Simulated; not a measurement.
# CH5NSSn: a spread of methods and bases

How do the results and run time of CH5NSSn respond when the settings are drawn wide?

Method: the settings change from run to run; program: unnamed code, Gaussian basis.

### Step 1. The molecule

The geometry comes from an earlier relaxation with PBE0-D4 in a triple-zeta def2 set; it is a stationary point, not always the lowest conformer. Sn takes a core potential in def2 sets; no spin-orbit term is included.

SMILES `C[S][Sn][NH2]`, 9 atoms, charge 0, spin multiplicity 1.

Atoms are counted from 1 here; the program's logs count them from 0.

Bond lengths: C1–S2 1.812 Å, C1–H5 1.090 Å, C1–H6 1.091 Å, C1–H7 1.091 Å, S2–Sn3 2.436 Å, Sn3–N4 2.016 Å, N4–H8 1.008 Å, N4–H9 1.008 Å. Angles: S2–C1–H5 107.3°, S2–C1–H6 111.3°, S2–C1–H7 111.3°, H5–C1–H6 108.5°, H5–C1–H7 108.5°, H6–C1–H7 109.9°, C1–S2–Sn3 106.3°, S2–Sn3–N4 96.9°, Sn3–N4–H8 127.0°, Sn3–N4–H9 121.7°, H8–N4–H9 111.3°.

As a file:

```xyz
9
charge 0, multiplicity 1
C    -0.9549    0.3804    0.9739
S     0.6687    0.2883    1.7722
Sn    2.2460   -0.3724    0.0372
N     0.9117   -0.4923   -1.4694
H    -1.6759    0.6740    1.7369
H    -0.9644    1.1305    0.1822
H    -1.2531   -0.5881    0.5709
H    -0.0791   -0.3158   -1.4176
H     1.1895   -0.7508   -2.4033
```

### Step 2. HF/def2-SVPD

Options: atoms shaken by 0.08 Å.

in.yaml reads:

```yaml
crystal:
  periodic: [false, false, false]
  atoms:
    - {symbol: C, position_ang: [-1.022948, 0.283805, 1.045759]}
    - {symbol: S, position_ang: [0.591763, 0.238083, 1.745866]}
    - {symbol: Sn, position_ang: [2.196428, -0.446720, 0.125099]}
    - {symbol: N, position_ang: [0.941974, -0.515470, -1.516640]}
    - {symbol: H, position_ang: [-1.636280, 0.669602, 1.794845]}
    - {symbol: H, position_ang: [-0.904551, 1.157746, 0.035230]}
    - {symbol: H, position_ang: [-1.278869, -0.569557, 0.336935]}
    - {symbol: H, position_ang: [0.001739, -0.440137, -1.391488]}
    - {symbol: H, position_ang: [1.135118, -0.732321, -2.445825]}
basis:
  gaussian: {orbitals: def2-SVPD}
hamiltonian: {xc: {name: HF}}
output: {forces: true}
```

Started as:

```console
dft run in.yaml --threads 4 --pin off --events-out ev --progress --plain --max-ram 10444MiB
```

Standard output:

```text
Functional definition: HF
  name "HF"
  cite "Fock, Z. Phys. 61, 126 (1930) doi:10.1007/BF01340294"
  parent pbe
  exchange = exact_x
  correlation = 0
1463 factors; integrals over basis functions are off by at most 1.1e-3 eV
mean field evaluation 1: about -19205.1265 eV, gradient 3.6e1 eV
mean field evaluation 2: about -19205.2870 eV, gradient 3.7e1 eV
mean field evaluation 4: about -19208.7108 eV, gradient 3.4e0 eV
mean field evaluation 8: about -19208.7757 eV, gradient 2.9e-1 eV
mean field -19208.77654427 eV, -705.9095178255 hartree, gradient 1.5e-5 eV, S^2 0.000000; 0 other end points of the search recorded, 0 dependent functions left out
the calculation of the forces begins
reference -19208.77654427 eV, -705.9095178255 hartree; 28, 28 occupied and 111, 111 virtual orbitals, 1463 factors
Total energy: -19208.77654427 eV, -705.9095178255 hartree
Atom 0 at    -1.022948     0.283805     1.045759 Å, force     1.559509     2.159222    -7.406281 eV/Å
Atom 1 at     0.591763     0.238083     1.745866 Å, force     0.676063    -0.323683     1.451150 eV/Å
Atom 2 at     2.196428    -0.446720     0.125099 Å, force     0.731944    -0.323125    -1.352848 eV/Å
Atom 3 at     0.941974    -0.515470    -1.516640 Å, force     2.311055     0.089931     1.648387 eV/Å
Atom 4 at    -1.636280     0.669602     1.794845 Å, force    -1.878519     0.076087     0.729065 eV/Å
Atom 5 at    -0.904551     1.157746     0.035230 Å, force    -0.924733    -2.197753     3.655015 eV/Å
Atom 6 at    -1.278869    -0.569557     0.336935 Å, force    -0.309198     0.565974     2.275792 eV/Å
Atom 7 at     0.001739    -0.440137    -1.391488 Å, force    -2.841156     0.328486     0.246685 eV/Å
Atom 8 at     1.135118    -0.732321    -2.445825 Å, force     0.675035    -0.375139    -1.246965 eV/Å
Dipole moment:    -0.124758    -0.118184    -0.342430 e Å
```

Wall time 1.4 s (4 threads of Arm Neoverse V2, shared host).

Largest force 7.871 eV/Å, dipole 1.84 D.

### Step 3. BHLYP/def2-TZVP

in.yaml reads:

```yaml
crystal:
  periodic: [false, false, false]
  atoms:
    - {symbol: C, position_ang: [-0.954900, 0.380426, 0.973855]}
    - {symbol: S, position_ang: [0.668730, 0.288334, 1.772203]}
    - {symbol: Sn, position_ang: [2.245955, -0.372421, 0.037244]}
    - {symbol: N, position_ang: [0.911724, -0.492347, -1.469428]}
    - {symbol: H, position_ang: [-1.675861, 0.673955, 1.736936]}
    - {symbol: H, position_ang: [-0.964368, 1.130517, 0.182227]}
    - {symbol: H, position_ang: [-1.253096, -0.588139, 0.570916]}
    - {symbol: H, position_ang: [-0.079054, -0.315781, -1.417638]}
    - {symbol: H, position_ang: [1.189469, -0.750844, -2.403316]}
basis:
  gaussian: {orbitals: def2-TZVP}
hamiltonian: {xc: {name: BHLYP}}
output: {forces: true}
```

The command is unchanged.

Standard output, shortened:

```text
Functional definition: BHLYP
  name "BHLYP"
  cite "Becke, J. Chem. Phys. 98, 1372 (1993) doi:10.1063/1.464304"
  cite "Becke, Phys. Rev. A 38, 3098 (1988) doi:10.1103/PhysRevA.38.3098"
  cite "Lee, Yang & Parr, Phys. Rev. B 37, 785 (1988) doi:10.1103/PhysRevB.37.785"
[...]
1388 factors; their error is unknown
[...]
mean field -19274.56973588 eV, -708.3273730209 hartree, gradient 2.9e-5 eV, S^2 0.000000; 0 other end points of the search recorded, 0 dependent functions left out
[...]
reference -19274.56990767 eV, -708.3273793341 hartree; 28, 28 occupied and 151, 151 virtual orbitals, 1388 factors
Total energy: -19274.56990767 eV, -708.3273793341 hartree
Atom 0 at    -0.954900     0.380426     0.973855 Å, force    -0.320867     0.033464    -0.089096 eV/Å
Atom 1 at     0.668730     0.288334     1.772203 Å, force     0.016282    -0.002869     0.000695 eV/Å
Atom 2 at     2.245955    -0.372421     0.037244 Å, force    -0.050058    -0.012088    -0.091355 eV/Å
Atom 3 at     0.911724    -0.492347    -1.469428 Å, force    -0.170523    -0.022321    -0.223383 eV/Å
Atom 4 at    -1.675861     0.673955     1.736936 Å, force     0.189879    -0.080389    -0.216493 eV/Å
Atom 5 at    -0.964368     1.130517     0.182227 Å, force    -0.007349    -0.221147     0.226543 eV/Å
Atom 6 at    -1.253096    -0.588139     0.570916 Å, force     0.077671     0.285287     0.112250 eV/Å
Atom 7 at    -0.079054    -0.315781    -1.417638 Å, force     0.384262    -0.074459    -0.051576 eV/Å
Atom 8 at     1.189469    -0.750844    -2.403316 Å, force    -0.119296     0.094522     0.332416 eV/Å
Dipole moment:    -0.097384    -0.086018    -0.449550 e Å
```

It took 2.7 s on 4 threads of Arm Neoverse V2, shared host; peak memory 0.46 GiB.

Largest force 0.395 eV/Å, dipole 2.25 D.

### Step 4. r2SCANh/ANO-RCC-VTZP

in.yaml: that of step 3 with these lines changed.

```diff
@@ -13,4 +13,4 @@
 basis:
-  gaussian: {orbitals: def2-TZVP}
-hamiltonian: {xc: {name: BHLYP}}
+  gaussian: {orbitals: ANO-RCC-VTZP}
+hamiltonian: {xc: {name: r2SCANh}}
 output: {forces: true}
```

Same command.

Standard output, shortened:

```text
Functional definition: r2SCANh
  name "r2SCANh"
  cite "Bursch, Neugebauer, Ehlert & Grimme, J. Chem. Phys. 156, 134105 (2022) doi:10.1063/5.0086040"
  cite "Furness, Kaplan, Ning, Perdew & Sun, J. Phys. Chem. Lett. 11, 8208 (2020) doi:10.1021/acs.jpclett.0c02405"
  cite "Furness, Kaplan, Ning, Perdew & Sun, J. Phys. Chem. Lett. 11, 9248 (2020) doi:10.1021/acs.jpclett.0c03077"
  parent r2scan
[...]
1755 factors; their error is unknown
[...]
mean field -181546.79047701 eV, -6671.7214931959 hartree, gradient 2.1e-5 eV, S^2 0.000000; 0 other end points of the search recorded, 0 dependent functions left out
[...]
reference -181546.79050277 eV, -6671.7214941425 hartree; 42, 42 occupied and 190, 190 virtual orbitals, 1755 factors
Total energy: -181546.79050277 eV, -6671.7214941425 hartree
Relativity: scalar
Atom 0 at    -0.954900     0.380426     0.973855 Å, force    -0.218136     0.015466    -0.092482 eV/Å
Atom 1 at     0.668730     0.288334     1.772203 Å, force     0.076041     0.005690     0.082486 eV/Å
Atom 2 at     2.245955    -0.372421     0.037244 Å, force     0.064228    -0.014679    -0.018647 eV/Å
Atom 3 at     0.911724    -0.492347    -1.469428 Å, force    -0.062761     0.002621    -0.035624 eV/Å
Atom 4 at    -1.675861     0.673955     1.736936 Å, force     0.073088    -0.027766    -0.070122 eV/Å
Atom 5 at    -0.964368     1.130517     0.182227 Å, force     0.006353    -0.066221     0.067232 eV/Å
Atom 6 at    -1.253096    -0.588139     0.570916 Å, force     0.031064     0.082017     0.034025 eV/Å
Atom 7 at    -0.079054    -0.315781    -1.417638 Å, force     0.069498    -0.017517    -0.031791 eV/Å
Atom 8 at     1.189469    -0.750844    -2.403316 Å, force    -0.039375     0.020388     0.064923 eV/Å
Dipole moment:    -0.164341    -0.072586    -0.440035 e Å
```

Wall time 17 s (4 threads of Arm Neoverse V2, shared host); peak memory 1.1 GiB.

Largest force 0.237 eV/Å, dipole 2.28 D.

### Step 5. PBEsol/def2-TZVPD

Options: atoms shaken by 0.03 Å, finite nuclei, D3(BJ) with three-body dispersion, the search for lower states set to full.

in.yaml reads:

```yaml
crystal:
  periodic: [false, false, false]
  atoms:
    - {symbol: C, position_ang: [-0.987870, 0.368046, 1.011926]}
    - {symbol: S, position_ang: [0.653812, 0.274702, 1.773274]}
    - {symbol: Sn, position_ang: [2.262301, -0.435626, 0.026024]}
    - {symbol: N, position_ang: [0.926902, -0.443542, -1.435658]}
    - {symbol: H, position_ang: [-1.680899, 0.626970, 1.754618]}
    - {symbol: H, position_ang: [-0.959113, 1.102860, 0.141968]}
    - {symbol: H, position_ang: [-1.260609, -0.555680, 0.543584]}
    - {symbol: H, position_ang: [-0.057632, -0.314884, -1.405230]}
    - {symbol: H, position_ang: [1.224146, -0.725017, -2.380227]}
basis:
  gaussian: {orbitals: def2-TZVPD, nuclear_model: gaussian}
hamiltonian: {xc: {name: PBEsol}, dispersion: d3bjatm}
scf: {lower_state_search: full}
output: {forces: true}
```

The command is unchanged.

Standard output, shortened:

```text
Functional definition: PBEsol
  name "PBEsol"
  cite "Perdew et al., Phys. Rev. Lett. 100, 136406 (2008) doi:10.1103/PhysRevLett.100.136406"
  cite "Perdew, Burke & Ernzerhof, Phys. Rev. Lett. 77, 3865 (1996) doi:10.1103/PhysRevLett.77.3865"
  parent pbesol
[...]
1305 factors; their error is unknown
[...]
mean field -19235.91760218 eV, -706.9069333069 hartree, gradient 3.8e-5 eV, S^2 0.000000; 1 other end points of the search recorded, 0 dependent functions left out
[...]
reference -19235.91765975 eV, -706.9069354225 hartree; 28, 28 occupied and 193, 193 virtual orbitals, 1305 factors
Total energy: -19236.02039100 eV, -706.9107107264 hartree
Atom 0 at    -0.987870     0.368046     1.011926 Å, force     1.826613     0.831657    -2.269061 eV/Å
Atom 1 at     0.653812     0.274702     1.773274 Å, force     0.279560    -0.151614     0.050184 eV/Å
Atom 2 at     2.262301    -0.435626     0.026024 Å, force     0.213220     0.188577     0.928294 eV/Å
Atom 3 at     0.926902    -0.443542    -1.435658 Å, force     0.834366    -0.391156    -1.222343 eV/Å
Atom 4 at    -1.680899     0.626970     1.754618 Å, force    -1.251826     0.612149     1.177657 eV/Å
Atom 5 at    -0.959113     1.102860     0.141968 Å, force    -0.217008    -0.276332     1.031251 eV/Å
Atom 6 at    -1.260609    -0.555680     0.543584 Å, force    -0.309637    -1.132785    -0.147485 eV/Å
Atom 7 at    -0.057632    -0.314884    -1.405230 Å, force    -1.226695     0.211086     0.138680 eV/Å
Atom 8 at     1.224146    -0.725017    -2.380227 Å, force    -0.148594     0.108418     0.312824 eV/Å
Dipole moment:    -0.137281    -0.124380    -0.490317 e Å
```

Wall time 3.6 s (4 threads of Arm Neoverse V2, shared host).

Largest force 3.029 eV/Å, dipole 2.52 D.

### Step 6. HSE06/ANO-RCC-VTZP

This run has multiplicity 3, restricted open-shell orbitals, finite nuclei, D4 dispersion, relativity set to none.

in.yaml reads:

```yaml
crystal:
  periodic: [false, false, false]
  atoms:
    - {symbol: C, position_ang: [-0.954900, 0.380426, 0.973855]}
    - {symbol: S, position_ang: [0.668730, 0.288334, 1.772203]}
    - {symbol: Sn, position_ang: [2.245955, -0.372421, 0.037244]}
    - {symbol: N, position_ang: [0.911724, -0.492347, -1.469428]}
    - {symbol: H, position_ang: [-1.675861, 0.673955, 1.736936]}
    - {symbol: H, position_ang: [-0.964368, 1.130517, 0.182227]}
    - {symbol: H, position_ang: [-1.253096, -0.588139, 0.570916]}
    - {symbol: H, position_ang: [-0.079054, -0.315781, -1.417638]}
    - {symbol: H, position_ang: [1.189469, -0.750844, -2.403316]}
basis:
  gaussian: {orbitals: ANO-RCC-VTZP, nuclear_model: gaussian}
magnetization: {spin_polarized: false, initial_magnetization: 2}
hamiltonian: {xc: {name: HSE06}, dispersion: d4, pseudopotentials: {relativity: none}}
```

The command is unchanged.

Standard output, shortened:

```text
Functional definition: HSE06
  name "HSE06"
  cite "Heyd, Scuseria & Ernzerhof, J. Chem. Phys. 118, 8207 (2003) doi:10.1063/1.1564060"
  cite "Krukau, Vydrov, Izmaylov & Scuseria, J. Chem. Phys. 125, 224106 (2006) doi:10.1063/1.2404663"
  cite "Heyd & Scuseria, J. Chem. Phys. 120, 7274 (2004) doi:10.1063/1.1668634"
  cite "Ernzerhof & Perdew, J. Chem. Phys. 109, 3313 (1998) doi:10.1063/1.476928"
  cite "Perdew, Burke & Ernzerhof, Phys. Rev. Lett. 77, 3865 (1996) doi:10.1103/PhysRevLett.77.3865"
  parent pbe
[...]
  # The whole range is PBE's own exchange, as in plane waves. The composition of these papers is wPBEh.
[...]
1905 factors; their error is unknown
115 factors; integrals over basis functions are off by at most 5.8e-6 eV
[...]
mean field -172732.19169748 eV, -6347.7909627977 hartree, gradient 5.5e-5 eV, S^2 2.000000; 3 other end points of the search recorded, 0 dependent functions left out
reference -172732.19178684 eV, -6347.7909660818 hartree; 43, 41 occupied and 189, 191 virtual orbitals, 1905 factors
WARN: the results are in doubt because the basis set is contracted for relativity, which is off
Total energy: -172732.38247682 eV, -6347.7979738092 hartree
In doubt: the basis set is contracted for relativity, which is off
```

It took 26 s on 4 threads of Arm Neoverse V2, shared host; peak memory 1.3 GiB.

(Continued in part 2 of 2.)
